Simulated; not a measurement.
# CH₄FGeO radical: a spread of methods and bases

Aim: run CH₄FGeO radical under a spread of inputs, and see what each costs and gives.

The runs use an electronic-structure code, Gaussian basis; the settings change from run to run.

### 1 The geometry

The geometry comes from an earlier relaxation with PBE0-D4 in a triple-zeta def2 set; it is a stationary point, not always the lowest conformer.

8 atoms, charge 0, spin multiplicity 2.

Atoms are counted from 1 here; the program's logs count them from 0.

Bond lengths: C1–O2 1.410 Å, C1–H5 1.092 Å, C1–H6 1.098 Å, C1–H7 1.095 Å, O2–Ge3 1.771 Å, Ge3–F4 1.737 Å, Ge3–H8 1.571 Å. Angles: O2–C1–H5 107.6°, O2–C1–H6 112.6°, O2–C1–H7 111.5°, H5–C1–H6 108.0°, H5–C1–H7 108.3°, H6–C1–H7 108.6°, C1–O2–Ge3 120.4°, O2–Ge3–F4 102.0°, O2–Ge3–H8 108.8°, F4–Ge3–H8 106.6°.

### 2 PBEsol/def2-TZVPP

Options: the search for lower states set to full.

File in.yaml:

```yaml
crystal:
  periodic: [false, false, false]
  atoms:
    - {symbol: C, position_ang: [-0.646747, 0.988368, 0.246806]}
    - {symbol: O, position_ang: [-0.463155, -0.158263, -0.553589]}
    - {symbol: Ge, position_ang: [0.572425, -1.482198, 0.003798]}
    - {symbol: F, position_ang: [0.750625, -2.433492, -1.438156]}
    - {symbol: H, position_ang: [-0.989424, 1.795033, -0.404727]}
    - {symbol: H, position_ang: [0.280796, 1.315991, 0.733933]}
    - {symbol: H, position_ang: [-1.406966, 0.822682, 1.017341]}
    - {symbol: H, position_ang: [1.994746, -0.905222, 0.338895]}
basis:
  gaussian: {orbitals: def2-TZVPP}
magnetization: {spin_polarized: true, initial_magnetization: 1}
hamiltonian: {xc: {name: PBEsol}}
scf: {lower_state_search: full}
```

The run is started by

```
$ dft run in.yaml --threads 4 --pin off --events-out ev --progress --plain --max-ram 10444MiB
```

What it wrote:

```text
Functional definition: PBEsol
  name "PBEsol"
  cite "Perdew et al., Phys. Rev. Lett. 100, 136406 (2008) doi:10.1103/PhysRevLett.100.136406"
  cite "Perdew, Burke & Ernzerhof, Phys. Rev. Lett. 77, 3865 (1996) doi:10.1103/PhysRevLett.77.3865"
  parent pbesol
  exchange = pbesol_x
  correlation = pbesol_c
1081 factors; their error is unknown
mean field evaluation 1: about -62302.0631 eV, gradient 5.3e1 eV
mean field evaluation 2: about -62225.6468 eV, gradient 1.4e2 eV
mean field evaluation 4: about -62311.2593 eV, gradient 1.5e1 eV
mean field evaluation 8: about -62311.9552 eV, gradient 1.3e-1 eV
mean field evaluation 16: about -62311.9364 eV, gradient 5.1e-4 eV
mean field evaluation 32: about -62291.3953 eV, gradient 3.9e1 eV
mean field evaluation 64: about -62311.9362 eV, gradient 2.6e-1 eV
mean field evaluation 96: about -62140.3147 eV, gradient 1.8e2 eV
mean field -62311.93635212 eV, -2289.9214243928 hartree, gradient 1.7e-5 eV, S^2 0.751838; 4 other end points of the search recorded, 0 dependent functions left out
reference -62311.93638856 eV, -2289.9214257323 hartree; 30, 29 occupied and 167, 168 virtual orbitals, 1081 factors
Total energy: -62311.93638856 eV, -2289.9214257323 hartree
```

Wall time 6.5 s (4 threads of Arm Neoverse V2, shared host); peak memory 0.51 GiB.

⟨S²⟩ 0.752.

### 3 wB97/def2-TZVPP

This run has density fitting with def2-universal-jkfit, the search for lower states set to off.

in.yaml: that of step 2 with these lines changed.

```diff
@@ -12,5 +12,5 @@
 basis:
-  gaussian: {orbitals: def2-TZVPP}
+  gaussian: {orbitals: def2-TZVPP, fitting: {mean_field: def2-universal-jkfit}}
 magnetization: {spin_polarized: true, initial_magnetization: 1}
-hamiltonian: {xc: {name: PBEsol}}
-scf: {lower_state_search: full}
+hamiltonian: {xc: {name: wB97}}
+scf: {lower_state_search: off}
```

The command is unchanged.

What it wrote, cut to the lines that bear on the results:

```text
Functional definition: wB97
  name "wB97"
  cite "Chai & Head-Gordon, J. Chem. Phys. 128, 084106 (2008) doi:10.1063/1.2834918"
  cite "Becke, J. Chem. Phys. 107, 8554 (1997) doi:10.1063/1.475007"
[...]
  # The coefficients of nought are those of the uniform gas.
[...]
      + integral(e_c_pw_opposite_spin*poly(b97_u_opposite, 1, cos1, cos2, cos3, cos4))
[...]
567 factors; integrals over basis functions are off by at most 1.6e0 eV
567 factors; integrals over basis functions are off by at most 4.3e-5 eV
[...]
mean field -62390.10707329 eV, -2292.7941454098 hartree, gradient 4.8e-6 eV, S^2 0.754980; 0 other end points of the search recorded, 0 dependent functions left out
reference -62390.10706552 eV, -2292.7941451245 hartree; 30, 29 occupied and 167, 168 virtual orbitals, 567 factors
Total energy: -62390.10706552 eV, -2292.7941451245 hartree
Checks for a lower state left out: stability, starts, cluster_reference, orbital_swaps, neighbouring_geometries, increment
```

Wall time 3.1 s (4 threads of Arm Neoverse V2, shared host).

⟨S²⟩ 0.755.

### 4 r2SCAN50/def2-mTZVPP

Options: charge +1, multiplicity 1, atoms shaken by 0.08 Å, finite nuclei, D3(BJ) dispersion.

File in.yaml:

```yaml
crystal:
  periodic: [false, false, false]
  atoms:
    - {symbol: C, position_ang: [-0.540348, 0.967686, 0.316480]}
    - {symbol: O, position_ang: [-0.387978, -0.182334, -0.648557]}
    - {symbol: Ge, position_ang: [0.625530, -1.527321, 0.014094]}
    - {symbol: F, position_ang: [0.745809, -2.336036, -1.482066]}
    - {symbol: H, position_ang: [-0.943524, 1.876743, -0.400213]}
    - {symbol: H, position_ang: [0.353985, 1.274567, 0.683361]}
    - {symbol: H, position_ang: [-1.492603, 0.765515, 0.936211]}
    - {symbol: H, position_ang: [2.081207, -0.748237, 0.391137]}
basis:
  gaussian: {orbitals: def2-mTZVPP, nuclear_model: gaussian}
total_charge: 1
hamiltonian: {xc: {name: r2SCAN50}, dispersion: d3bj}
```

Launched as before.

What it wrote, cut to the lines that bear on the results:

```text
Warning: the engine holds no damping parameters fitted to this dispersion correction and functional, so the run takes those fitted to r2scan50 beside the three-body term, which d3bj leaves out (hamiltonian.dispersion, under Limitations)
Functional definition: r2SCAN50
  name "r2SCAN50"
  cite "Bursch, Neugebauer, Ehlert & Grimme, J. Chem. Phys. 156, 134105 (2022) doi:10.1063/5.0086040"
  cite "Furness, Kaplan, Ning, Perdew & Sun, J. Phys. Chem. Lett. 11, 8208 (2020) doi:10.1021/acs.jpclett.0c02405"
  cite "Furness, Kaplan, Ning, Perdew & Sun, J. Phys. Chem. Lett. 11, 9248 (2020) doi:10.1021/acs.jpclett.0c03077"
  parent r2scan
[...]
1262 factors; their error is unknown
[...]
mean field -62370.13726943 eV, -2292.0602686541 hartree, gradient 4.7e-5 eV, S^2 0.000000; 0 other end points of the search recorded, 0 dependent functions left out
reference -62370.13727436 eV, -2292.0602688354 hartree; 29, 29 occupied and 94, 94 virtual orbitals, 1262 factors
Total energy: -62370.18139352 eV, -2292.0618901844 hartree
```

Wall time 1.9 s (4 threads of Arm Neoverse V2, shared host).

### 5 BHLYP/def2-SVP

This run has D3(BJ) with three-body dispersion.

File in.yaml:

```yaml
crystal:
  periodic: [false, false, false]
  atoms:
    - {symbol: C, position_ang: [-0.646747, 0.988368, 0.246806]}
    - {symbol: O, position_ang: [-0.463155, -0.158263, -0.553589]}
    - {symbol: Ge, position_ang: [0.572425, -1.482198, 0.003798]}
    - {symbol: F, position_ang: [0.750625, -2.433492, -1.438156]}
    - {symbol: H, position_ang: [-0.989424, 1.795033, -0.404727]}
    - {symbol: H, position_ang: [0.280796, 1.315991, 0.733933]}
    - {symbol: H, position_ang: [-1.406966, 0.822682, 1.017341]}
    - {symbol: H, position_ang: [1.994746, -0.905222, 0.338895]}
basis:
  gaussian: {orbitals: def2-SVP}
magnetization: {spin_polarized: true, initial_magnetization: 1}
hamiltonian: {xc: {name: BHLYP}, dispersion: d3bjatm}
```

The command is unchanged.

What it wrote:

```text
Functional definition: BHLYP
  name "BHLYP"
  cite "Becke, J. Chem. Phys. 98, 1372 (1993) doi:10.1063/1.464304"
  cite "Becke, Phys. Rev. A 38, 3098 (1988) doi:10.1103/PhysRevA.38.3098"
  cite "Lee, Yang & Parr, Phys. Rev. B 37, 785 (1988) doi:10.1103/PhysRevB.37.785"
  parameter a = 0.5
  exchange = (1 - a)*b88_x + a*exact_x
  correlation = lyp_c
923 factors; integrals over basis functions are off by at most 1.4e-3 eV
mean field evaluation 1: about -62364.6947 eV, gradient 3.4e1 eV
mean field evaluation 2: about -62361.2284 eV, gradient 4.7e1 eV
mean field evaluation 4: about -62369.1991 eV, gradient 2.2e0 eV
mean field evaluation 8: about -62369.2469 eV, gradient 1.7e-1 eV
mean field evaluation 16: about -62369.2472 eV, gradient 2.3e-4 eV
mean field -62369.24715659 eV, -2292.0275576104 hartree, gradient 7.1e-5 eV, S^2 0.755559; 0 other end points of the search recorded, 0 dependent functions left out
reference -62369.24730858 eV, -2292.0275631960 hartree; 30, 29 occupied and 64, 65 virtual orbitals, 923 factors
Total energy: -62369.42629915 eV, -2292.0341409783 hartree
```

Run time: 1.4 s. Hardware: 4 threads of Arm Neoverse V2, shared host.

⟨S²⟩ 0.756.

### 6 B2PLYP/def2-TZVPD

This run has a grid of angular degree 11, high accuracy, the search for lower states set to off.

in.yaml: that of step 5 with these lines changed.

```diff
@@ -12,4 +12,7 @@
 basis:
-  gaussian: {orbitals: def2-SVP}
+  gaussian: {orbitals: def2-TZVPD, final_grid: {core_spheres: 5, valence_spheres: 4, degree: 11}}
 magnetization: {spin_polarized: true, initial_magnetization: 1}
-hamiltonian: {xc: {name: BHLYP}, dispersion: d3bjatm}
+hamiltonian: {xc: {name: B2PLYP}}
+accuracy: high
+scf: {lower_state_search: off}
+output: {forces: true}
```

The command is unchanged.

What it wrote, cut to the lines that bear on the results:

```text
Functional definition: B2PLYP
  name "B2PLYP"
  cite "Grimme, J. Chem. Phys. 124, 034108 (2006) doi:10.1063/1.2148954"
  cite "Becke, Phys. Rev. A 38, 3098 (1988) doi:10.1103/PhysRevA.38.3098"
  cite "Lee, Yang & Parr, Phys. Rev. B 37, 785 (1988) doi:10.1103/PhysRevB.37.785"
[...]
3370 factors; integrals over basis functions are off by at most 4.8e-9 eV
[...]
mean field -62365.34884891 eV, -2291.8842974456 hartree, gradient 2.3e-8 eV, S^2 0.756449; 0 other end points of the search recorded, 0 dependent functions left out
12 core orbitals not correlated: weight in the atoms' cores, before any rotation towards them, 1.000 or more for the frozen orbitals, at most 0.000 for the correlated occupied ones
reference -62365.34889253 eV, -2291.8842990486 hartree; 18, 17 occupied and 177, 178 virtual orbitals, 3370 factors
second order -29.42017033 eV of doubles, -0.00000000 eV of singles
[...]
Total energy: -62373.29233852 eV, -2292.1762153044 hartree
Atom 0 at    -0.646747     0.988368     0.246806 Å, force    -0.107663     0.462139     0.283581 eV/Å
Atom 1 at    -0.463155    -0.158263    -0.553589 Å, force    -0.009060    -0.206365    -0.259106 eV/Å
Atom 2 at     0.572425    -1.482198     0.003798 Å, force     0.156176     0.044528     0.227636 eV/Å
Atom 3 at     0.750625    -2.433492    -1.438156 Å, force     0.003270    -0.199491    -0.205175 eV/Å
Atom 4 at    -0.989424     1.795033    -0.404727 Å, force     0.029639    -0.053448     0.032008 eV/Å
Atom 5 at     0.280796     1.315991     0.733933 Å, force    -0.080678    -0.008026     0.005998 eV/Å
Atom 6 at    -1.406966     0.822682     1.017341 Å, force     0.048846    -0.010256    -0.066323 eV/Å
Atom 7 at     1.994746    -0.905222     0.338895 Å, force    -0.040529    -0.029082    -0.018619 eV/Å
Dipole moment:     0.026575     0.344451     0.556974 e Å
Checks for a lower state left out: starts, cluster_reference, orbital_swaps, neighbouring_geometries, increment
```

Run time: 35 s. Hardware: 4 threads of Arm Neoverse V2, shared host; peak memory 1.5 GiB.

Largest force 0.553 eV/Å, dipole 3.15 D, ⟨S²⟩ 0.756.

### 7 B97/def2-SVP

in.yaml: that of step 6 with these lines changed.

```diff
@@ -12,7 +12,4 @@
 basis:
-  gaussian: {orbitals: def2-TZVPD, final_grid: {core_spheres: 5, valence_spheres: 4, degree: 11}}
+  gaussian: {orbitals: def2-SVP}
 magnetization: {spin_polarized: true, initial_magnetization: 1}
-hamiltonian: {xc: {name: B2PLYP}}
-accuracy: high
-scf: {lower_state_search: off}
-output: {forces: true}
+hamiltonian: {xc: {name: B97}}
```

Launched as before.

What it wrote, cut to the lines that bear on the results:

```text
Functional definition: B97
  name "B97"
  cite "Becke, J. Chem. Phys. 107, 8554 (1997) doi:10.1063/1.475007"
[...]
      + integral(e_c_pw_opposite_spin*poly(b97_u_opposite, cos0, cos1, cos2))
923 factors; integrals over basis functions are off by at most 1.4e-3 eV
[...]
mean field -62367.86603195 eV, -2291.9768022162 hartree, gradient 7.3e-5 eV, S^2 0.752661; 0 other end points of the search recorded, 0 dependent functions left out
reference -62367.86605552 eV, -2291.9768030824 hartree; 30, 29 occupied and 64, 65 virtual orbitals, 923 factors
Total energy: -62367.86605552 eV, -2291.9768030824 hartree
```

It took 3.1 s on 4 threads of Arm Neoverse V2, shared host.

⟨S²⟩ 0.753.

### 8 B97/aug-pcseg-2

This run has coordinates scaled by 1.05, finite nuclei, high accuracy.

File in.yaml:

```yaml
crystal:
  periodic: [false, false, false]
  atoms:
    - {symbol: C, position_ang: [-0.679085, 1.037786, 0.259146]}
    - {symbol: O, position_ang: [-0.486313, -0.166176, -0.581269]}
    - {symbol: Ge, position_ang: [0.601046, -1.556308, 0.003988]}
    - {symbol: F, position_ang: [0.788156, -2.555166, -1.510064]}
    - {symbol: H, position_ang: [-1.038895, 1.884785, -0.424963]}
    - {symbol: H, position_ang: [0.294836, 1.381790, 0.770629]}
    - {symbol: H, position_ang: [-1.477314, 0.863816, 1.068208]}
    - {symbol: H, position_ang: [2.094483, -0.950483, 0.355840]}
basis:
  gaussian: {orbitals: aug-pcseg-2, nuclear_model: gaussian}
magnetization: {spin_polarized: true, initial_magnetization: 1}
hamiltonian: {xc: {name: B97}}
accuracy: high
```

Same command.

What it wrote, cut to the lines that bear on the results:

```text
Functional definition: B97
  name "B97"
  cite "Becke, J. Chem. Phys. 107, 8554 (1997) doi:10.1063/1.475007"
[...]
      + integral(e_c_pw_opposite_spin*poly(b97_u_opposite, cos0, cos1, cos2))
4394 factors; integrals over basis functions are off by at most 4.3e-9 eV
[...]
mean field -62382.83870507 eV, -2292.5270378044 hartree, gradient 5.2e-8 eV, S^2 0.753996; 0 other end points of the search recorded, 0 dependent functions left out
reference -62382.83870989 eV, -2292.5270379815 hartree; 30, 29 occupied and 259, 260 virtual orbitals, 4394 factors
Total energy: -62382.83870989 eV, -2292.5270379815 hartree
```

It took 65 s on 4 threads of Arm Neoverse V2, shared host; peak memory 3.3 GiB.

⟨S²⟩ 0.754.

### 9 B3LYP5/def2-mTZVP

This run has coordinates scaled by 0.96, a point charge of -1.00 e beside it, high accuracy.

File in.yaml:

```yaml
crystal:
  periodic: [false, false, false]
  atoms:
    - {symbol: C, position_ang: [-0.620877, 0.948833, 0.236933]}
    - {symbol: O, position_ang: [-0.444629, -0.151932, -0.531446]}
    - {symbol: Ge, position_ang: [0.549528, -1.422910, 0.003646]}
    - {symbol: F, position_ang: [0.720600, -2.336152, -1.380630]}
    - {symbol: H, position_ang: [-0.949847, 1.723232, -0.388538]}
    - {symbol: H, position_ang: [0.269565, 1.263351, 0.704575]}
    - {symbol: H, position_ang: [-1.350687, 0.789775, 0.976647]}
    - {symbol: H, position_ang: [1.914956, -0.869013, 0.325340]}
basis:
  gaussian: {orbitals: def2-mTZVP, point_charges: [{charge: -1.00, position_ang: [5.695, 0.331, 0.773]}]}
magnetization: {spin_polarized: true, initial_magnetization: 1}
hamiltonian: {xc: {name: B3LYP5}}
accuracy: high
output: {forces: true}
```

Launched as before.

What it wrote, cut to the lines that bear on the results:

```text
Functional definition: B3LYP5
  name "B3LYP5"
  cite "Stephens, Devlin, Chabalowski & Frisch, J. Phys. Chem. 98, 11623 (1994) doi:10.1021/j100096a001"
  cite "Becke, Phys. Rev. A 38, 3098 (1988) doi:10.1103/PhysRevA.38.3098"
  cite "Lee, Yang & Parr, Phys. Rev. B 37, 785 (1988) doi:10.1103/PhysRevB.37.785"
  cite "Vosko, Wilk & Nusair, Can. J. Phys. 58, 1200 (1980) doi:10.1139/p80-159"
[...]
2171 factors; integrals over basis functions are off by at most 4.6e-9 eV
[...]
mean field -62381.38872612 eV, -2292.4737520609 hartree, gradient 1.2e-8 eV, S^2 0.752422; 0 other end points of the search recorded, 0 dependent functions left out
[...]
reference -62381.38876527 eV, -2292.4737534997 hartree; 30, 29 occupied and 80, 81 virtual orbitals, 2171 factors
Total energy: -62381.38876527 eV, -2292.4737534997 hartree
Atom 0 at    -0.620877     0.948833     0.236933 Å, force    -0.121080     0.776914     0.360537 eV/Å
Atom 1 at    -0.444629    -0.151932    -0.531446 Å, force    -1.254686    -0.262192    -2.312349 eV/Å
Atom 2 at     0.549528    -1.422910     0.003646 Å, force     0.740112    -0.965476     3.073296 eV/Å
Atom 3 at     0.720600    -2.336152    -1.380630 Å, force     0.197742    -1.780807    -2.602506 eV/Å
Atom 4 at    -0.949847     1.723232    -0.388538 Å, force    -0.560291     1.411997    -0.867690 eV/Å
Atom 5 at     0.269565     1.263351     0.704575 Å, force     1.332363     0.590142     0.768694 eV/Å
Atom 6 at    -1.350687     0.789775     0.976647 Å, force    -1.200208    -0.131479     1.269859 eV/Å
Atom 7 at     1.914956    -0.869013     0.325340 Å, force     0.940019     0.365627     0.290904 eV/Å
Dipole moment:     0.213273     0.358507     0.538173 e Å
```

Wall time 6 s (4 threads of Arm Neoverse V2, shared host); peak memory 0.64 GiB.

Largest force 3.305 eV/Å, dipole 3.27 D, ⟨S²⟩ 0.752.

### 10 LC-wPBE/x2c-TZVPPall

Options: multiplicity 4, density fitting with def2-universal-jkfit.

File in.yaml:

```yaml
crystal:
  periodic: [false, false, false]
  atoms:
    - {symbol: C, position_ang: [-0.646747, 0.988368, 0.246806]}
    - {symbol: O, position_ang: [-0.463155, -0.158263, -0.553589]}
    - {symbol: Ge, position_ang: [0.572425, -1.482198, 0.003798]}
    - {symbol: F, position_ang: [0.750625, -2.433492, -1.438156]}
    - {symbol: H, position_ang: [-0.989424, 1.795033, -0.404727]}
    - {symbol: H, position_ang: [0.280796, 1.315991, 0.733933]}
    - {symbol: H, position_ang: [-1.406966, 0.822682, 1.017341]}
    - {symbol: H, position_ang: [1.994746, -0.905222, 0.338895]}
basis:
  gaussian: {orbitals: x2c-TZVPPall, fitting: {mean_field: def2-universal-jkfit}}
magnetization: {spin_polarized: true, initial_magnetization: 3}
hamiltonian: {xc: {name: LC-wPBE}}
output: {forces: true}
```

Launched as before.

What it wrote, cut to the lines that bear on the results:

```text
Functional definition: LC-wPBE
  name "LC-wPBE"
  cite "Vydrov & Scuseria, J. Chem. Phys. 125, 234109 (2006) doi:10.1063/1.2409292"
  cite "Heyd & Scuseria, J. Chem. Phys. 120, 7274 (2004) doi:10.1063/1.1668634"
  cite "Ernzerhof & Perdew, J. Chem. Phys. 109, 3313 (1998) doi:10.1063/1.476928"
  cite "Perdew, Burke & Ernzerhof, Phys. Rev. Lett. 77, 3865 (1996) doi:10.1103/PhysRevLett.77.3865"
  parent pbe
[...]
567 factors; integrals over basis functions are off by at most 1.7e0 eV
567 factors; integrals over basis functions are off by at most 4.3e-5 eV
[...]
mean field -62967.42506514 eV, -2314.0101902903 hartree, gradient 7.6e-6 eV, S^2 3.758752; 4 other end points of the search recorded, 0 dependent functions left out
[...]
reference -62967.42506515 eV, -2314.0101902907 hartree; 31, 28 occupied and 166, 169 virtual orbitals, 567 factors
Total energy: -62967.42506515 eV, -2314.0101902907 hartree
Relativity: scalar
Atom 0 at    -0.646747     0.988368     0.246806 Å, force    -0.365789     0.647817    -1.379914 eV/Å
Atom 1 at    -0.463155    -0.158263    -0.553589 Å, force    -3.254686     4.910783    -2.125730 eV/Å
Atom 2 at     0.572425    -1.482198     0.003798 Å, force     4.609827    -4.133105     5.118888 eV/Å
Atom 3 at     0.750625    -2.433492    -1.438156 Å, force    -0.659072     0.385107    -1.602382 eV/Å
Atom 4 at    -0.989424     1.795033    -0.404727 Å, force    -0.127365    -0.241484    -0.206409 eV/Å
Atom 5 at     0.280796     1.315991     0.733933 Å, force     0.078650    -0.768251     0.260649 eV/Å
Atom 6 at    -1.406966     0.822682     1.017341 Å, force     0.232642    -0.529452     0.265577 eV/Å
Atom 7 at     1.994746    -0.905222     0.338895 Å, force    -0.514207    -0.271415    -0.330679 eV/Å
Dipole moment:    -0.559223     1.102992     0.252519 e Å
```

It took 8 s on 4 threads of Arm Neoverse V2, shared host; peak memory 0.52 GiB.

Largest force 8.033 eV/Å, dipole 6.06 D, ⟨S²⟩ 3.759.

### 11 The runs in one table

```csv
level,charge,multiplicity,geometry,functions,energy (eV),time
PBEsol/def2-TZVPP,0,2,relaxed,197,-62311.936,6.5 s
wB97/def2-TZVPP,0,2,relaxed,197,-62390.107,3.1 s
r2SCAN50/def2-mTZVPP,1,1,shaken,123,-62370.181,1.9 s
BHLYP/def2-SVP,0,2,relaxed,94,-62369.426,1.4 s
B2PLYP/def2-TZVPD,0,2,relaxed,207,-62373.292,35 s
B97/def2-SVP,0,2,relaxed,94,-62367.866,3.1 s
B97/aug-pcseg-2,0,2,scaled,289,-62382.839,65 s
B3LYP5/def2-mTZVP,0,2,"scaled, point charge",110,-62381.389,6 s
LC-wPBE/x2c-TZVPPall,0,4,relaxed,197,-62967.425,8 s
```

### 12 What came out

| quantity | value |
| --- | --- |
| runs | 9 |
| quickest | BHLYP/def2-SVP, 1.4 s |
| slowest | B97/aug-pcseg-2, 65 s |
| spread of total energies, same state and geometry | 78.2 eV |

**Reading.** B97/aug-pcseg-2 took 46 times as long as BHLYP/def2-SVP. The jobs differ in tasks and options as well as level. Total energies at one charge and spin differ by 78 eV between levels, so only differences within one level mean anything. At the PBE0-D4/def2-TZVP geometry and in the same state, the sound runs without point charges leave forces up to 0.55 eV/Å (B2PLYP/def2-TZVPD).
